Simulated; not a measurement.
Geometry optimisation, DFT PBEsol, scalar-relativistic, plane waves, PAW.

Input:

```yaml
accuracy: low
crystal:
  lattice:
    - [5.294578, 0.0, 0.0]
    - [-2.647289, 7.285333, 0.0]
    - [0.0, 0.0, 16.574806]
  atoms:
    - { symbol: Ho, position: [0.8814605, 0.262921, 0.1009765], spin: 4.0 }
    - { symbol: Ho, position: [0.1845593, 0.8691186, 0.1684886], spin: 4.0 }
    - { symbol: S, position: [0.437031, 0.374062, 0.0819229] }
    - { symbol: S, position: [0.6289887, 0.7579775, 0.1875422] }
    - { symbol: F, position: [0.5, 0.0, 0.0603325] }
    - { symbol: F, position: [0.0, 0.0, 0.0603325] }
    - { symbol: Ho, position: [0.4474802, 0.3949605, 0.2497765], spin: 4.0 }
    - { symbol: Ho, position: [0.750579, 0.0011581, 0.3172885], spin: 4.0 }
    - { symbol: S, position: [0.0030508, 0.5061016, 0.2307229] }
    - { symbol: S, position: [0.1950085, 0.890017, 0.3363422] }
    - { symbol: F, position: [0.0660198, 0.1320395, 0.2091325] }
    - { symbol: F, position: [0.5660198, 0.1320395, 0.2091325] }
    - { symbol: C, position: [0.2296756, 0.640647, 0.3176391], spin: 1.0 }
magnetization:
  spin_polarized: true
basis:
  ecutwfc: 420.0
kpoints:
  mp_grid: { grid: [2, 1, 1] }
hamiltonian:
  xc: pbesol
scf:
  occupations: { method: fermi_dirac, width: 0.05 }
  lower_state_search: "off"
relax:
  f_tol: 0.08
  max_steps: 25
  adjacent_minimum: "off"
  constraints: [{ sites: [2, 4, 5] }]
output:
  write_density: true
  write_potential: true
  elf: true
  volumetric_format: npy
```

Run as:

```bash
$ dft run input.yaml --threads 2 --pin off --max-ram 5120MiB --backend cpu --events-out ev --progress --plain --runs-dir out
```

Where does it end, and by what steps?

The calculation hadn't finished when its time ran out. No Hubbard correction was used and the magnetic state wasn't searched. Limits of this set-up: coarse k mesh, thin slab, slab without dipole correction, low accuracy level. After 2 steps the energy has fallen by 2.820 eV; Ho7 moved furthest, 0.34 Å.

```json
{"step": "0", "energy less start (eV)": "0.0000", "largest force component (eV/Å)": "3.317", "accepted": "yes"}
{"step": "1", "energy less start (eV)": "-1.9424", "largest force component (eV/Å)": "1.657", "accepted": "yes"}
{"step": "2", "energy less start (eV)": "-2.8205", "largest force component (eV/Å)": "0.738", "accepted": "yes"}
```

```xyz
13
Lattice="5.2946 0.0000 0.0000 -2.6473 7.2853 0.0000 0.0000 0.0000 16.5748" Properties=species:S:1:pos:R:3
Ho 3.973 1.592 1.584
Ho -1.319 6.507 2.526
S 1.324 2.725 1.358
S 1.364 5.577 3.115
F 2.647 0.000 1.000
F 0.000 0.000 1.000
Ho 1.237 3.039 3.850
Ho 3.969 -0.216 5.053
S -1.368 3.785 3.930
S -1.271 6.299 5.609
F -0.028 0.988 3.601
F 2.673 1.039 3.589
C -0.482 4.671 5.233
```

Time of the run: 10 min on 2 threads of Arm Neoverse V2, with other jobs on the host, peak memory 1.4 GiB.
